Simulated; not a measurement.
# BeSe− (doublet): one geometry, many settings

What do other methods and options give for BeSe− (doublet) at this geometry, and how long do they take?

Computed with an electronic-structure code, Gaussian basis. Level: the settings change from run to run.

31 further runs of the same task are left out: 10 for a known fault of the program, 1 for a mislabelled method, 10 that didn't finish, 10 set aside as unsound or not needed.

## 1. The geometry

The geometry is a PBE0/def2-TZVPD stationary point (not a proven minimum) of the parent state, kept for this charge and spin. No spin-orbit coupling is included. The filled d shell of Se may be among the frozen orbitals whatever the setting's name suggests; the logs give the count.

2 atoms, charge -1, spin multiplicity 2.

Atoms are counted from 1 here; the program's logs count them from 0.

Bond lengths: Se1–Be2 2.171 Å.

## 2. CCSDT on UHF/6-31G

in.yaml reads:

```yaml
crystal:
  periodic: [false, false, false]
  atoms:
    - {symbol: Se, position_ang: [0.000000, 0.000000, 0.000000]}
    - {symbol: Be, position_ang: [0.000000, 0.000000, 2.170800]}
basis:
  gaussian: {orbitals: 6-31G, fitting: {mean_field: def2-universal-jkfit}}
total_charge: -1
magnetization: {spin_polarized: true, initial_magnetization: 1}
hamiltonian: {pseudopotentials: {relativity: scalar}}
correlation: {method: ccsdt, electrons: outside_noble_gas, diis_vectors: 4}
accuracy: high
scf: {lower_state_search: off}
```

Started as:

```console
> dft run in.yaml --threads 1 --pin off --events-out ev --progress --plain --max-ram 2393MiB
```

What it wrote, cut to the lines that bear on the results:

```text
Functional definition: HF
  name "HF"
  cite "Fock, Z. Phys. 61, 126 (1930) doi:10.1007/BF01340294"
  parent pbe
[...]
317 factors; integrals over basis functions are off by at most 5.1e-3 eV
[...]
mean field -66298.90307535 eV, -2436.4397490086 hartree, gradient 1.0e-8 eV, S^2 0.763585; 0 other end points of the search recorded, 0 dependent functions left out
15 core orbitals not correlated: weight in the atoms' cores, before any rotation towards them, 0.999 or more for the frozen orbitals, at most 0.000 for the correlated occupied ones
reference -66298.90307535 eV, -2436.4397490086 hartree; 5, 4 occupied and 18, 19 virtual orbitals, 317 factors
second order -1.82396825 eV of doubles, -0.00000000 eV of singles
cycle   1  -1.97515871 eV  change   -1.5e-1 eV  update   1.1e-1
[...]
cycle  35  -2.31601508 eV  change   3.8e-10 eV  update  8.9e-10
Total energy: -66301.21909044 eV, -2436.5248609931 hartree
Relativity: scalar
Checks for a lower state left out: stability, starts, cluster_reference, orbital_swaps, neighbouring_geometries, increment
```

Wall time 2.6 s (1 thread of Arm Neoverse V1, shared host).

From the report: ⟨S²⟩ of the determinant 0.764 (pure doublet: 0.75); correlation -2.3160 eV; T1 0.033; largest double amplitude 0.06.

## 3. CCSDT(Q)/B on UHF/STO-3G

in.yaml reads:

```yaml
crystal:
  periodic: [false, false, false]
  atoms:
    - {symbol: Se, position_ang: [0.000000, 0.000000, 0.000000]}
    - {symbol: Be, position_ang: [0.000000, 0.000000, 2.170800]}
basis:
  gaussian: {orbitals: STO-3G}
total_charge: -1
magnetization: {spin_polarized: true, initial_magnetization: 1}
correlation: {method: ccsdt_q_b, electrons: outside_noble_gas}
output: {forces: true}
```

The command is unchanged.

What it wrote, cut to the lines that bear on the results:

```text
Functional definition: HF
  name "HF"
  cite "Fock, Z. Phys. 61, 126 (1930) doi:10.1007/BF01340294"
  parent pbe
[...]
278 factors; integrals over basis functions are off by at most 4.1e-8 eV
[...]
mean field -64977.42782505 eV, -2387.8764292881 hartree, gradient 5.5e-7 eV, S^2 0.781835; 10 other end points of the search recorded, 0 dependent functions left out
determinant -64977.42782505 eV, -2387.8764292881 hartree, with singles and doubles -64978.91866184 eV, -2387.9312165295 hartree
determinant -64975.88518757 eV, -2387.8197384064 hartree, with singles and doubles -64977.13976275 eV, -2387.8658431937 hartree
determinant -64975.16469978 eV, -2387.7932609685 hartree, with singles and doubles -64975.50797283 eV, -2387.8058760204 hartree
determinant -64974.23033724 eV, -2387.7589237783 hartree, with singles and doubles -64975.02497846 eV, -2387.7881263047 hartree
[...]
determinant -64973.51357816 eV, -2387.7325833682 hartree, with singles and doubles -64975.36397991 eV, -2387.8005843782 hartree
15 core orbitals not correlated: weight in the atoms' cores, before any rotation towards them, 0.999 or more for the frozen orbitals, at most 0.000 for the correlated occupied ones
reference -64977.42782505 eV, -2387.8764292881 hartree; 5, 4 occupied and 3, 4 virtual orbitals, 278 factors
second order -1.18803965 eV of doubles, -0.00000000 eV of singles
cycle   1  -1.20902821 eV  change   -2.1e-2 eV  update   1.5e-1
[...]
cycle  18  -1.73675090 eV  change   -2.3e-8 eV  update   7.4e-7
perturbative correction 0.02587138 eV, 0.0009507557 hartree
[...]
Total energy: -64979.13870457 eV, -2387.9393029510 hartree
Atom 0 at     0.000000     0.000000     0.000000 Å, force    -0.000000     0.000000     4.431061 eV/Å
Atom 1 at     0.000000     0.000000     2.170800 Å, force    -0.000000     0.000000    -4.431061 eV/Å
Dipole moment:    -0.000000    -0.000000    -0.761955 e Å
```

Wall time 6 s (1 thread of Arm Neoverse V1, shared host).

From the report: ⟨S²⟩ of the determinant 0.782 (pure doublet: 0.75); correlation -1.7109 eV; T1 0.043; largest double amplitude 0.10.

## 4. HF/aug-cc-pVDZ

in.yaml reads:

```yaml
crystal:
  periodic: [false, false, false]
  atoms:
    - {symbol: Se, position_ang: [0.000000, 0.000000, 0.000000]}
    - {symbol: Be, position_ang: [0.000000, 0.000000, 2.170800]}
basis:
  gaussian: {orbitals: aug-cc-pVDZ}
total_charge: -1
magnetization: {spin_polarized: true, initial_magnetization: 1}
hamiltonian: {xc: hf}
accuracy: high
scf: {lower_state_search: off}
output: {orbitals: {seedname: orbitals}}
```

Launched as before.

What it wrote:

```text
Functional definition: HF
  name "HF"
  cite "Fock, Z. Phys. 61, 126 (1930) doi:10.1007/BF01340294"
  parent pbe
  exchange = exact_x
  correlation = 0
these checks for a lower state are left out or cut short: stability, starts, cluster_reference, orbital_swaps, neighbouring_geometries, increment
1044 factors; integrals over basis functions are off by at most 4.6e-9 eV
mean field evaluation 1: about -65700.3440 eV, gradient 7.7e0 eV
mean field evaluation 2: about -65700.4008 eV, gradient 7.8e0 eV
mean field evaluation 4: about -65701.4900 eV, gradient 1.9e0 eV
mean field evaluation 8: about -65701.7368 eV, gradient 3.5e-1 eV
mean field evaluation 16: about -65701.7458 eV, gradient 6.0e-6 eV
mean field -65701.74584101 eV, -2414.4946254144 hartree, gradient 2.8e-8 eV, S^2 0.760359; 0 other end points of the search recorded, 0 dependent functions left out
reference -65701.74584101 eV, -2414.4946254144 hartree; 20, 19 occupied and 39, 40 virtual orbitals, 1044 factors
Total energy: -65701.74584101 eV, -2414.4946254144 hartree
Checks for a lower state left out: stability, starts, cluster_reference, orbital_swaps, neighbouring_geometries, increment
```

Run time: 1.5 s. Hardware: 1 thread of Arm Neoverse V1, shared host.

From the report: ⟨S²⟩ of the determinant 0.760 (pure doublet: 0.75).

## 5. CCSD on UHF/aug-cc-pVDZ

Changes to in.yaml since step 4:

```diff
@@ -9,5 +9,3 @@
 magnetization: {spin_polarized: true, initial_magnetization: 1}
-hamiltonian: {xc: hf}
-accuracy: high
+correlation: {method: ccsd, electrons: outside_noble_gas}
 scf: {lower_state_search: off}
-output: {orbitals: {seedname: orbitals}}
```

Same command.

What it wrote, cut to the lines that bear on the results:

```text
Functional definition: HF
  name "HF"
  cite "Fock, Z. Phys. 61, 126 (1930) doi:10.1007/BF01340294"
  parent pbe
[...]
619 factors; integrals over basis functions are off by at most 5.8e-4 eV
[...]
mean field -65701.74581173 eV, -2414.4946243381 hartree, gradient 5.8e-6 eV, S^2 0.760358; 0 other end points of the search recorded, 0 dependent functions left out
15 core orbitals not correlated: weight in the atoms' cores, before any rotation towards them, 1.000 or more for the frozen orbitals, at most 0.000 for the correlated occupied ones
reference -65701.74581173 eV, -2414.4946243381 hartree; 5, 4 occupied and 39, 40 virtual orbitals, 619 factors
second order -4.17313601 eV of doubles, -0.00000000 eV of singles
cycle   1  -4.38608748 eV  change   -2.1e-1 eV  update   8.3e-2
[...]
cycle  13  -4.57417162 eV  change   -4.8e-6 eV  update   7.0e-6
Total energy: -65706.31998334 eV, -2414.6627220445 hartree
Checks for a lower state left out: stability, starts, cluster_reference, orbital_swaps, neighbouring_geometries, increment
```

Wall time 1.4 s (1 thread of Arm Neoverse V1, shared host).

From the report: ⟨S²⟩ of the determinant 0.760 (pure doublet: 0.75); correlation -4.5742 eV; T1 0.029; largest double amplitude 0.03.

## 6. CCSD(T) on UHF/aug-cc-pVDZ

Changes to in.yaml since step 5:

```diff
@@ -9,3 +9,3 @@
 magnetization: {spin_polarized: true, initial_magnetization: 1}
-correlation: {method: ccsd, electrons: outside_noble_gas}
-scf: {lower_state_search: off}
+correlation: {method: ccsd_t, electrons: outside_noble_gas}
+accuracy: high
```

The command is unchanged.

What it wrote, cut to the lines that bear on the results:

```text
Functional definition: HF
  name "HF"
  cite "Fock, Z. Phys. 61, 126 (1930) doi:10.1007/BF01340294"
  parent pbe
[...]
1044 factors; integrals over basis functions are off by at most 4.6e-9 eV
[...]
mean field -65701.74584101 eV, -2414.4946254144 hartree, gradient 2.8e-8 eV, S^2 0.760359; 8 other end points of the search recorded, 0 dependent functions left out
determinant -65701.74584101 eV, -2414.4946254144 hartree, with singles and doubles -65706.31845590 eV, -2414.6626659121 hartree
determinant -65700.31921708 eV, -2414.4421979519 hartree, with singles and doubles -65704.85431963 eV, -2414.6088598966 hartree
determinant -65699.45194044 eV, -2414.4103261230 hartree, with singles and doubles -65703.19080362 eV, -2414.5477268109 hartree
determinant -65699.40099138 eV, -2414.4084537798 hartree, with singles and doubles -65703.01952585 eV, -2414.5414324688 hartree
determinant -65699.14473234 eV, -2414.3990364337 hartree, with singles and doubles -65702.82756583 eV, -2414.5343780683 hartree
determinant -65698.89730348 eV, -2414.3899435910 hartree, with singles and doubles -65703.41189575 eV, -2414.5558517967 hartree
determinant -65698.60507253 eV, -2414.3792043014 hartree, with singles and doubles -65703.20248490 eV, -2414.5481560900 hartree
15 core orbitals not correlated: weight in the atoms' cores, before any rotation towards them, 1.000 or more for the frozen orbitals, at most 0.000 for the correlated occupied ones
reference -65701.74584101 eV, -2414.4946254144 hartree; 5, 4 occupied and 39, 40 virtual orbitals, 1044 factors
second order -4.17314419 eV of doubles, -0.00000000 eV of singles
cycle   1  -4.57332749 eV  change   -7.1e-4 eV  update   1.4e-3
[...]
cycle  22  -4.57417512 eV  change  -1.8e-10 eV  update  7.5e-10
perturbative correction -0.24679872 eV, -0.0090696855 hartree
Total energy: -65706.56681485 eV, -2414.6717929350 hartree
```

Run time: 16 s. Hardware: 1 thread of Arm Neoverse V1, shared host.

From the report: ⟨S²⟩ of the determinant 0.760 (pure doublet: 0.75); correlation -4.8210 eV; T1 0.029; largest double amplitude 0.03.

## 7. CCSD on ROHF/cc-pVTZ

in.yaml reads:

```yaml
crystal:
  periodic: [false, false, false]
  atoms:
    - {symbol: Se, position_ang: [0.000000, 0.000000, 0.000000]}
    - {symbol: Be, position_ang: [0.000000, 0.000000, 2.170800]}
basis:
  gaussian: {orbitals: cc-pVTZ}
total_charge: -1
magnetization: {spin_polarized: false, initial_magnetization: 1}
correlation: {method: ccsd, electrons: outside_noble_gas, diis_vectors: 4}
output: {forces: true}
```

The command is unchanged.

What it wrote, cut to the lines that bear on the results:

```text
Functional definition: HF
  name "HF"
  cite "Fock, Z. Phys. 61, 126 (1930) doi:10.1007/BF01340294"
  parent pbe
[...]
462 factors; integrals over basis functions are off by at most 7.8e-4 eV
[...]
mean field -65703.56485680 eV, -2414.5614730116 hartree, gradient 7.5e-6 eV, S^2 0.750000; 6 other end points of the search recorded, 0 dependent functions left out
[...]
determinant -65703.56485680 eV, -2414.5614730116 hartree, with singles and doubles -65709.09858129 eV, -2414.7648336357 hartree
determinant -65702.05496862 eV, -2414.5059856445 hartree, with singles and doubles -65707.64204350 eV, -2414.7113068593 hartree
determinant -65700.15918591 eV, -2414.4363169149 hartree, with singles and doubles -65706.04795880 eV, -2414.6527253271 hartree
15 core orbitals not correlated: weight in the atoms' cores, before any rotation towards them, 1.000 or more for the frozen orbitals, at most 0.000 for the correlated occupied ones
reference -65703.56485680 eV, -2414.5614730116 hartree; 5, 4 occupied and 53, 54 virtual orbitals, 462 factors
second order -5.03769945 eV of doubles, -0.01429481 eV of singles
cycle   1  -5.49870299 eV  change   -1.4e-1 eV  update   2.1e-2
[...]
cycle  14  -5.51446129 eV  change   -2.1e-7 eV  update   8.6e-7
[...]
Total energy: -65709.07931809 eV, -2414.7641257262 hartree
Atom 0 at     0.000000     0.000000     0.000000 Å, force    -0.000000     0.000000     2.453718 eV/Å
Atom 1 at     0.000000     0.000000     2.170800 Å, force     0.000000    -0.000000    -2.453718 eV/Å
Dipole moment:    -0.000000     0.000000    -0.427022 e Å
```

Run time: 13 s. Hardware: 1 thread of Arm Neoverse V1, shared host.

From the report: correlation -5.5145 eV; T1 0.033; largest double amplitude 0.04.

## 8. CISD/cc-pVTZ-DK

in.yaml reads:

```yaml
crystal:
  periodic: [false, false, false]
  atoms:
    - {symbol: Se, position_ang: [0.000000, 0.000000, 0.000000]}
    - {symbol: Be, position_ang: [0.000000, 0.000000, 2.170800]}
basis:
  gaussian: {orbitals: cc-pVTZ-DK}
total_charge: -1
magnetization: {spin_polarized: false, initial_magnetization: 1}
correlation: {active_space: {ras: {orbitals: [4, 1, 53], electrons: 9, max_holes: 2, max_particles: 2}, fixed_orbitals: true}}
accuracy: high
output: {forces: true}
```

Same command.

What it wrote, cut to the lines that bear on the results:

```text
Functional definition: HF
  name "HF"
  cite "Fock, Z. Phys. 61, 126 (1930) doi:10.1007/BF01340294"
  parent pbe
[...]
934 factors; integrals over basis functions are off by at most 4.2e-9 eV
[...]
mean field -66471.24054287 eV, -2442.7730341254 hartree, gradient 2.9e-8 eV, S^2 0.750000; 5 other end points of the search recorded, 0 dependent functions left out
reference -66471.24054287 eV, -2442.7730341254 hartree; 20, 19 occupied and 53, 54 virtual orbitals, 934 factors
state -66476.37850674 eV, -2442.9618508150 hartree
[...]
Total energy: -66476.37850674 eV, -2442.9618508150 hartree
Relativity: scalar
Atom 0 at     0.000000     0.000000     0.000000 Å, force     0.000000     0.000000     2.572308 eV/Å
Atom 1 at     0.000000     0.000000     2.170800 Å, force    -0.000000    -0.000000    -2.572308 eV/Å
Dipole moment:     0.000000    -0.000000    -0.393608 e Å
```

It took 14 s on 1 thread of Arm Neoverse V1, shared host; peak memory 0.48 GiB.

From the report: 30,790 determinants.

## 9. BCCD(T) on UHF/pcseg-2

in.yaml reads:

```yaml
crystal:
  periodic: [false, false, false]
  atoms:
    - {symbol: Se, position_ang: [0.000000, 0.000000, 0.000000]}
    - {symbol: Be, position_ang: [0.000000, 0.000000, 2.170800]}
basis:
  gaussian: {orbitals: pcseg-2}
total_charge: -1
magnetization: {spin_polarized: true, initial_magnetization: 1}
correlation: {method: bccd_t, electrons: outside_noble_gas}
output: {forces: true}
```

Same command.

What it wrote, cut to the lines that bear on the results:

```text
Functional definition: HF
  name "HF"
  cite "Fock, Z. Phys. 61, 126 (1930) doi:10.1007/BF01340294"
  parent pbe
[...]
451 factors; integrals over basis functions are off by at most 8.6e-4 eV
[...]
mean field -65702.78163823 eV, -2414.5326902602 hartree, gradient 3.8e-6 eV, S^2 0.763012; 11 other end points of the search recorded, 0 dependent functions left out
determinant -65702.78163823 eV, -2414.5326902602 hartree, with singles and doubles -65708.10464013 eV, -2414.7283069718 hartree
determinant -65701.40064911 eV, -2414.4819398458 hartree, with singles and doubles -65706.59621982 eV, -2414.6728735477 hartree
determinant -65700.50016775 eV, -2414.4488477665 hartree, with singles and doubles -65704.93869877 eV, -2414.6119607726 hartree
determinant -65699.85217060 eV, -2414.4250343101 hartree, with singles and doubles -65704.93944798 eV, -2414.6119883057 hartree
[...]
determinant -65699.42287870 eV, -2414.4092581238 hartree, with singles and doubles -65704.67350392 eV, -2414.6022150417 hartree
15 core orbitals not correlated: weight in the atoms' cores, before any rotation towards them, 1.000 or more for the frozen orbitals, at most 0.000 for the correlated occupied ones
reference -65702.78163823 eV, -2414.5326902602 hartree; 5, 4 occupied and 38, 39 virtual orbitals, 451 factors
second order -4.87775244 eV of doubles, -0.00000000 eV of singles
cycle   1  -5.30539661 eV  change    1.8e-2 eV  update   1.4e-2
[...]
cycle  12  -5.30966085 eV  change   -3.4e-8 eV  update   6.3e-7
perturbative correction -0.31544956 eV, -0.0115925574 hartree
[...]
Total energy: -65708.40674864 eV, -2414.7394092547 hartree
Atom 0 at     0.000000     0.000000     0.000000 Å, force     0.000000    -0.000000     2.331139 eV/Å
Atom 1 at     0.000000     0.000000     2.170800 Å, force    -0.000000     0.000000    -2.331139 eV/Å
Dipole moment:     0.000000     0.000000    -0.414489 e Å
```

Wall time 15 s (1 thread of Arm Neoverse V1, shared host).

From the report: ⟨S²⟩ of the determinant 0.763 (pure doublet: 0.75); correlation -5.6251 eV; largest double amplitude 0.04.

## 10. CCSDT(Q)/B on UHF/6-31G

in.yaml reads:

```yaml
crystal:
  periodic: [false, false, false]
  atoms:
    - {symbol: Se, position_ang: [0.000000, 0.000000, 0.000000]}
    - {symbol: Be, position_ang: [0.000000, 0.000000, 2.170800]}
basis:
  gaussian: {orbitals: 6-31G}
total_charge: -1
magnetization: {spin_polarized: true, initial_magnetization: 1}
correlation: {method: ccsdt_q_b, electrons: outside_noble_gas}
accuracy: high
output: {forces: true}
```

Same command.

What it wrote, cut to the lines that bear on the results:

```text
Functional definition: HF
  name "HF"
  cite "Fock, Z. Phys. 61, 126 (1930) doi:10.1007/BF01340294"
  parent pbe
[...]
623 factors; integrals over basis functions are off by at most 4.6e-9 eV
[...]
mean field -65692.51818501 eV, -2414.1555153109 hartree, gradient 1.7e-8 eV, S^2 0.763450; 6 other end points of the search recorded, 0 dependent functions left out
determinant -65692.51818501 eV, -2414.1555153109 hartree, with singles and doubles -65694.65326478 eV, -2414.2339780453 hartree
determinant -65690.51070322 eV, -2414.0817417160 hartree, with singles and doubles -65692.71487430 eV, -2414.1627435092 hartree
determinant -65689.90604377 eV, -2414.0595208910 hartree, with singles and doubles -65691.26123231 eV, -2414.1093231514 hartree
determinant -65689.44916976 eV, -2414.0427310808 hartree, with singles and doubles -65691.33808510 eV, -2414.1121474392 hartree
determinant -65689.05943775 eV, -2414.0284086936 hartree, with singles and doubles -65691.19047093 eV, -2414.1067227185 hartree
15 core orbitals not correlated: weight in the atoms' cores, before any rotation towards them, 1.000 or more for the frozen orbitals, at most 0.000 for the correlated occupied ones
reference -65692.51818501 eV, -2414.1555153109 hartree; 5, 4 occupied and 18, 19 virtual orbitals, 623 factors
second order -1.81247348 eV of doubles, -0.00000000 eV of singles
cycle   1  -1.96458956 eV  change   -1.5e-1 eV  update   1.0e-1
[...]
cycle  31  -2.30019127 eV  change  -8.5e-11 eV  update  5.7e-10
perturbative correction 0.00592470 eV, 0.0002177286 hartree
[...]
Total energy: -65694.81245157 eV, -2414.2398280521 hartree
Atom 0 at     0.000000     0.000000     0.000000 Å, force     0.000000    -0.000000     1.869699 eV/Å
Atom 1 at     0.000000     0.000000     2.170800 Å, force    -0.000000     0.000000    -1.869699 eV/Å
Dipole moment:     0.000000    -0.000000    -0.401764 e Å
```

Wall time 36 s (1 thread of Arm Neoverse V1, shared host); peak memory 0.44 GiB.

From the report: ⟨S²⟩ of the determinant 0.763 (pure doublet: 0.75); correlation -2.2943 eV; T1 0.033; largest double amplitude 0.06.

## 11. The runs in one table

Where basis and cores are those of an earlier UCCSDT(Q)/aug-cc-pVDZ run (-65706.6194 eV), and the state is the same kind, the miss against it is given.

| level | correlated | functions | energy (eV) | from UCCSDT(Q) (meV) | time |
| --- | --- | --- | --- | --- | --- |
| CCSDT on UHF/6-31G (relativity set) | outside noble gas | 38 | -66301.2191 |  | 2.6 s |
| CCSDT(Q)/B on UHF/STO-3G | outside noble gas | 23 | -64979.1387 |  | 6 s |
| HF/aug-cc-pVDZ |  | 59 | -65701.7458 | 4873.5 | 1.5 s |
| CCSD on UHF/aug-cc-pVDZ | outside noble gas | 59 | -65706.3200 | 299.4 | 1.4 s |
| CCSD(T) on UHF/aug-cc-pVDZ | outside noble gas | 59 | -65706.5668 | 52.6 | 16 s |
| CCSD on ROHF/cc-pVTZ | outside noble gas | 73 | -65709.0793 |  | 13 s |
| CISD/cc-pVTZ-DK | outside noble gas | 73 | -66476.3785 |  | 14 s |
| BCCD(T) on UHF/pcseg-2 | outside noble gas | 58 | -65708.4067 |  | 15 s |
| CCSDT(Q)/B on UHF/6-31G | outside noble gas | 38 | -65694.8125 |  | 36 s |

## 12. What came out

```
quantity                           value
    runs                               9
quickest  CCSD on UHF/aug-cc-pVDZ, 1.4 s
 slowest   CCSDT(Q)/B on UHF/6-31G, 36 s
```

**Reading.** Total energies in different bases, with other cores or another treatment of relativity can't be set against each other. CCSDT(Q)/B on UHF/6-31G took 25 times as long as CCSD on UHF/aug-cc-pVDZ; the jobs differ in more than the method. Among the correlated runs with a miss given, it spans +53 to +299 meV. Hartree-Fock, CASSCF and CASCI lack dynamic correlation by design.
